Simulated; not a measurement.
# SrO: a line through a two-coordinate scan

One line of a two-coordinate grid on SrO (P6_3/mmc, No. 194; 4 atoms in the cell): amplitude of mode 7 (177 cm⁻¹) is varied, at amplitude of mode 6 (177 cm⁻¹) = −0.214 Å.

Computed with an electronic-structure code (DFT PBE, scalar-relativistic, plane waves, PAW, unless a step's input says otherwise).

1 further run of the same task is left out (set aside as unsound or not needed).

### Step 1. Starting point

Symmetry: P6_3/mmc, No. 194, hexagonal system. The conventional cell has a = 3.577 Å, b = 3.577 Å, c = 6.243 Å, α = 90.00°, β = 90.00°, γ = 120.00°. Sr (site symmetry -6m2) has 6 O at 2.59 Å as nearest neighbours. O (site symmetry -3m) is surrounded by 6 Sr at 2.59 Å.

Structure file:

```cif
data_structure
_symmetry_space_group_name_H-M 'P6_3/mmc'
_symmetry_Int_Tables_number 194
_cell_length_a 3.5769
_cell_length_b 3.5769
_cell_length_c 6.2426
_cell_angle_alpha 90.000
_cell_angle_beta 90.000
_cell_angle_gamma 120.000
_cell_volume 69.17
loop_
_atom_site_label
_atom_site_type_symbol
_atom_site_symmetry_multiplicity
_atom_site_Wyckoff_symbol
_atom_site_fract_x
_atom_site_fract_y
_atom_site_fract_z
_atom_site_occupancy
Sr1 Sr 2 c 0.33333 0.66667 0.25000 1
O1 O 2 a 0.00000 0.00000 0.00000 1
```

It goes back to an entry of the Materials Project, which need not be the stable form.

It is the result of an earlier relaxation at this level (volume 17.29 Å³/atom; gap on the mesh: 2.97 eV).

### Step 2. What is varied

The energy is mapped over two normal modes frozen in (zone-centre modes of the cell shown).

- amplitude of mode 6 (177 cm⁻¹), largest displacement: 9 values from −0.285 to 0.285 Å
- amplitude of mode 7 (177 cm⁻¹), largest displacement: 9 values from −0.285 to 0.285 Å

Nothing else is relaxed (the cell and all other modes fixed). Energies count from the relaxed high-symmetry cell. Points are written as (first, second).

The modes come from a phonon run on the reference cell, made beforehand.

The patterns, per unit of each coordinate (Å):

```csv
atom,x1,y1,z1,x2,y2,z2
Sr1,0.000,0.000,0.000,0.000,0.000,0.000
Sr2,0.000,0.000,0.000,0.000,0.000,0.000
O3,1.000,0.000,0.000,0.000,1.000,0.000
O4,-1.000,0.000,0.000,0.000,-1.000,0.000
```

### Step 3. Grid point (−0.214 Å, −0.285 Å)

input.yaml

```yaml
crystal:
  lattice:
    - [3.5769478779, 0.0, 0.0]
    - [-1.788473939, 3.0977277303, 0.0]
    - [0.0, 0.0, 6.2426216355]
  atoms:
    - { symbol: Sr, position: [0.3333333333, 0.6666666667, 0.25] }
    - { symbol: Sr, position: [0.6666666667, 0.3333333333, 0.75] }
    - { symbol: O, position: [-0.1057730891, -0.0920029211, 0.0] }
    - { symbol: O, position: [0.1057730891, 0.0920029211, 0.5] }
basis:
  ecutwfc: 520.0
kpoints:
  mp_grid: { grid: [9, 9, 4] }
hamiltonian:
  xc: pbe
scf:
  occupations: { method: gaussian, width: 0.05 }
output:
  forces: true
  stress: true
  eigenvalues: true
```

The run is started by

```bash
> dft run input.yaml --threads 1 --pin off --max-ram 2048MiB --backend cpu --events-out ev --progress --plain --runs-dir out
```

Log, cut to the lines that bear on the results:

```text
Warning: RAYON_NUM_THREADS=1 ignored (pool sized by the plan → 1); use --threads N
[...]
Pseudopotentials: kind: paw
Pseudopotential: Sr, paw, valence charge 10, recommended cutoff 420 eV (normal), Sr.paw
Pseudopotential: O, paw, valence charge 6, recommended cutoff 420 eV (normal), O.paw
Functional definition: PBE
[...]
Crystal: 4 atoms, lattice volume = 69.171 Å³
Basis set: ecut = 520 eV, 1895 PW (Γ), exchange–correlation on 54×54×96 points (8 copies of the dense FFT grid, shifted against one another)
Bands: 20, of which v1, the nominal top of the filled ones, is band 16 counted from 1 (15 counted from 0)
Symmetry: 2 space group operations
Space group: P21 (ITA 4), of the structure as read, at distance tolerance 4.1e-5 Å
k-points: 123 of 324 (time reversal used)
[...]
SCF iter   1: F=—  HF=-8228.638720 eV  |F-HF|=—  |Δ(HF+E_count)|=         —  Δρ=2.22e-3  dr2=2.63e-3  ethr=1.77e-3  ⟨swp⟩=9.2  Hψ=16610  notcnv=0
[...]
SCF iter   6: F=-8228.639217 eV  HF=-8228.639217 eV  |F-HF|=1.27e-11  |Δ(HF+E_count)|=   2.77e-7  Δρ=5.69e-6  dr2=1.63e-8  ethr=3.13e-10  ⟨swp⟩=5.1  Hψ=14182  notcnv=0
[...]
SCF converged after 6 iterations
Free energy (F): -8228.639217 eV
[...]
E sigma→0 (E₀):  -8228.639217 eV
Fermi energy:    9.598790 eV
[...]
--- Forces (eV/Å), atoms counted from 1 ---
  atom   1  Sr    -0.54529519     0.15662799     0.06822647
  atom   2  Sr     0.54529519    -0.15662799     0.06822647
  atom   3  O      0.50913498     0.67462684    -0.06822663
  atom   4  O     -0.50913498    -0.67462684    -0.06822663
[...]
--- Stress (GPa, compression-positive) ---
        3.529323       0.432764       0.000000
        0.432764       3.622037       0.000000
        0.000000       0.000000       3.433998
  P = ⅓ Tr σ = 3.5285 GPa (35.285 kbar)
--- Band table (eV; the first three rows and the last of 123) ---
  k-point 0: bands = ["-24.5881", "-24.4806", "-8.9575", "-7.3378", "-6.3339", "-6.3145", "-6.2716", "-6.2580", "-6.2328", "-4.5768", "5.6374", "7.1399", "7.3002", "7.4261", "7.4763", "7.9730", "11.1820", "13.0875", "13.6147", "14.5534"]
[...]
```

Run time: 33 s. Hardware: 1 thread of Arm Neoverse N1, shared host; peak memory 0.48 GiB.

Energy on the map's scale: 269 meV.

### Step 4. Point (−0.214 Å, −0.214 Å)

input.yaml: that of step 3 with these lines changed.

```diff
@@ -8,4 +8,4 @@
     - { symbol: Sr, position: [0.6666666667, 0.3333333333, 0.75] }
-    - { symbol: O, position: [-0.1057730891, -0.0920029211, 0.0] }
-    - { symbol: O, position: [0.1057730891, 0.0920029211, 0.5] }
+    - { symbol: O, position: [-0.0942807944, -0.0690183317, 0.0] }
+    - { symbol: O, position: [0.0942807944, 0.0690183317, 0.5] }
 basis:
```

The run is started by

```bash
> dft run input.yaml --threads 1 --pin off --max-ram 2048MiB --backend cpu --events-out ev --progress --plain --runs-dir out
```

Log, cut to the lines that bear on the results:

```text
Warning: RAYON_NUM_THREADS=1 ignored (pool sized by the plan → 1); use --threads N
[...]
[... 4 set-up lines as earlier in the session ...]
[...]
Crystal: 4 atoms, lattice volume = 69.171 Å³
Basis set: ecut = 520 eV, 1895 PW (Γ), exchange–correlation on 54×54×96 points (8 copies of the dense FFT grid, shifted against one another)
Bands: 20, of which v1, the nominal top of the filled ones, is band 16 counted from 1 (15 counted from 0)
[... 2 set-up lines as earlier in the session ...]
k-points: 123 of 324 (time reversal used)
[...]
SCF iter   1: F=—  HF=-8228.720455 eV  |F-HF|=—  |Δ(HF+E_count)|=         —  Δρ=2.19e-3  dr2=2.58e-3  ethr=1.77e-3  ⟨swp⟩=9.1  Hψ=16559  notcnv=0
[...]
SCF iter   6: F=-8228.721014 eV  HF=-8228.721014 eV  |F-HF|=2.20e-9  |Δ(HF+E_count)|=   1.07e-7  Δρ=5.44e-6  dr2=1.49e-8  ethr=3.13e-10  ⟨swp⟩=5.2  Hψ=14223  notcnv=0
[...]
SCF converged after 6 iterations
Free energy (F): -8228.721014 eV
[...]
E sigma→0 (E₀):  -8228.721014 eV
Fermi energy:    9.626598 eV
[...]
--- Forces (eV/Å), atoms counted from 1 ---
  atom   1  Sr    -0.40717036    -0.00188061     0.08255259
  atom   2  Sr     0.40717036     0.00188061     0.08255259
  atom   3  O      0.48078728     0.47848265    -0.08255367
  atom   4  O     -0.48078728    -0.47848265    -0.08255367
[...]
--- Stress (GPa, compression-positive) ---
        2.680093       0.388283       0.000000
        0.388283       2.557197       0.000000
        0.000000       0.000000       2.366556
  P = ⅓ Tr σ = 2.5346 GPa (25.346 kbar)
--- Band table (eV; the first three rows and the last of 123) ---
  k-point 0: bands = ["-24.6102", "-24.5046", "-8.8892", "-7.2971", "-6.3372", "-6.3179", "-6.3018", "-6.2815", "-6.2525", "-4.6603", "5.6324", "7.1808", "7.3012", "7.4511", "7.4979", "8.0454", "11.2078", "13.1347", "13.5698", "14.5244"]
[...]
```

It took 33 s on 1 thread of Arm Neoverse N1, shared host; peak memory 0.48 GiB.

That is 187 meV from the zero.

### Step 5. Variant: occupations.method methfessel_paxton, occupations.width 0.01

input.yaml: that of step 4 with these lines changed.

```diff
@@ -17,6 +17,6 @@
 scf:
-  occupations: { method: gaussian, width: 0.05 }
+  occupations: { method: methfessel_paxton, width: 0.01 }
 output:
   forces: true
+  eigenvalues: true
   stress: true
-  eigenvalues: true
```

The run is started by

```bash
> dft run input.yaml --threads 1 --pin off --max-ram 2048MiB --backend cpu --events-out ev --progress --plain --runs-dir out
```

Log, cut to the lines that bear on the results:

```text
Warning: RAYON_NUM_THREADS=1 ignored (pool sized by the plan → 1); use --threads N
[...]
[... 4 set-up lines as earlier in the session ...]
[...]
Crystal: 4 atoms, lattice volume = 69.171 Å³
Basis set: ecut = 520 eV, 1895 PW (Γ), exchange–correlation on 54×54×96 points (8 copies of the dense FFT grid, shifted against one another)
Bands: 20, of which v1, the nominal top of the filled ones, is band 16 counted from 1 (15 counted from 0)
[... 2 set-up lines as earlier in the session ...]
k-points: 123 of 324 (time reversal used)
[...]
Fermi energy:    9.626587 eV
Step filling:    the computed levels leave a gap of 3.1624 eV = 316.2 smearing widths at the electron count; against every level under it full and every level over it empty, smearing changes F+E_penalty+E_count by +0.00e0 meV and its σ→0 estimate by +0.00e0 meV
[...]
--- Forces (eV/Å), atoms counted from 1 ---
  atom   1  Sr    -0.40716909    -0.00188106     0.08255254
  atom   2  Sr     0.40716909     0.00188106     0.08255254
  atom   3  O      0.48078805     0.47848349    -0.08255371
  atom   4  O     -0.48078805    -0.47848349    -0.08255371
[...]
--- Stress (GPa, compression-positive) ---
        2.680063       0.388287       0.000000
        0.388287       2.557169       0.000000
        0.000000       0.000000       2.366499
  P = ⅓ Tr σ = 2.5346 GPa (25.346 kbar)
--- Band table (eV; the first three rows and the last of 123) ---
  k-point 0: bands = ["-24.6102", "-24.5046", "-8.8892", "-7.2972", "-6.3372", "-6.3179", "-6.3018", "-6.2815", "-6.2525", "-4.6603", "5.6324", "7.1808", "7.3012", "7.4511", "7.4978", "8.0454", "11.2078", "13.1347", "13.5698", "14.5244"]
[...]
```

Run time: 34 s. Hardware: 1 thread of Arm Neoverse N1, shared host; peak memory 0.48 GiB.

```csv
run,ending,energy change,pressure (GPa),gap (eV),force (eV/Å),cycles,time
step 4,converged,0,2.5,3.16,0.68,6,33 s
variant,converged,0.0 meV/atom (σ→0),2.5,3.16,0.68,6,34 s
```

The changed input (smearing) leaves the energy the same to the digits printed.

### Step 6. Grid point (−0.214 Å, −0.142 Å)

input.yaml: that of step 4 with these lines changed.

```diff
@@ -8,4 +8,4 @@
     - { symbol: Sr, position: [0.6666666667, 0.3333333333, 0.75] }
-    - { symbol: O, position: [-0.0942807944, -0.0690183317, 0.0] }
-    - { symbol: O, position: [0.0942807944, 0.0690183317, 0.5] }
+    - { symbol: O, position: [-0.0827723589, -0.0460014606, 0.0] }
+    - { symbol: O, position: [0.0827723589, 0.0460014606, 0.5] }
 basis:
```

The run is started by

```bash
> dft run input.yaml --threads 1 --pin off --max-ram 2048MiB --backend cpu --events-out ev --progress --plain --runs-dir out
```

Log, cut to the lines that bear on the results:

```text
Warning: RAYON_NUM_THREADS=1 ignored (pool sized by the plan → 1); use --threads N
[...]
[... 4 set-up lines as earlier in the session ...]
[...]
Crystal: 4 atoms, lattice volume = 69.171 Å³
Basis set: ecut = 520 eV, 1895 PW (Γ), exchange–correlation on 54×54×96 points (8 copies of the dense FFT grid, shifted against one another)
Bands: 20, of which v1, the nominal top of the filled ones, is band 16 counted from 1 (15 counted from 0)
[... 2 set-up lines as earlier in the session ...]
k-points: 123 of 324 (time reversal used)
[...]
SCF iter   1: F=—  HF=-8228.775961 eV  |F-HF|=—  |Δ(HF+E_count)|=         —  Δρ=2.16e-3  dr2=2.52e-3  ethr=1.77e-3  ⟨swp⟩=9.2  Hψ=16510  notcnv=0
[...]
SCF iter   6: F=-8228.776640 eV  HF=-8228.776640 eV  |F-HF|=6.44e-9  |Δ(HF+E_count)|=   8.08e-8  Δρ=5.05e-6  dr2=1.25e-8  ethr=3.13e-10  ⟨swp⟩=5.1  Hψ=14167  notcnv=0
[...]
SCF converged after 6 iterations
Free energy (F): -8228.776640 eV
[...]
E sigma→0 (E₀):  -8228.776640 eV
Fermi energy:    9.666267 eV
[...]
--- Forces (eV/Å), atoms counted from 1 ---
  atom   1  Sr    -0.27052621    -0.11321250     0.06954878
  atom   2  Sr     0.27052621     0.11321250     0.06954878
  atom   3  O      0.45811627     0.30501312    -0.06954935
  atom   4  O     -0.45811627    -0.30501312    -0.06954935
[...]
--- Stress (GPa, compression-positive) ---
        2.048613       0.289993       0.000000
        0.289993       1.780307       0.000000
        0.000000       0.000000       1.649459
  P = ⅓ Tr σ = 1.8261 GPa (18.261 kbar)
--- Band table (eV; the first three rows and the last of 123) ---
  k-point 0: bands = ["-24.6263", "-24.5222", "-8.8395", "-7.2695", "-6.3393", "-6.3277", "-6.3185", "-6.2928", "-6.2677", "-4.7216", "5.6292", "7.2115", "7.3009", "7.4716", "7.5093", "8.1064", "11.2262", "13.1690", "13.5362", "14.5056"]
[...]
```

It took 33 s on 1 thread of Arm Neoverse N1, shared host; peak memory 0.48 GiB.

On the map this point reads 132 meV.

(Continued in part 2 of 2.)
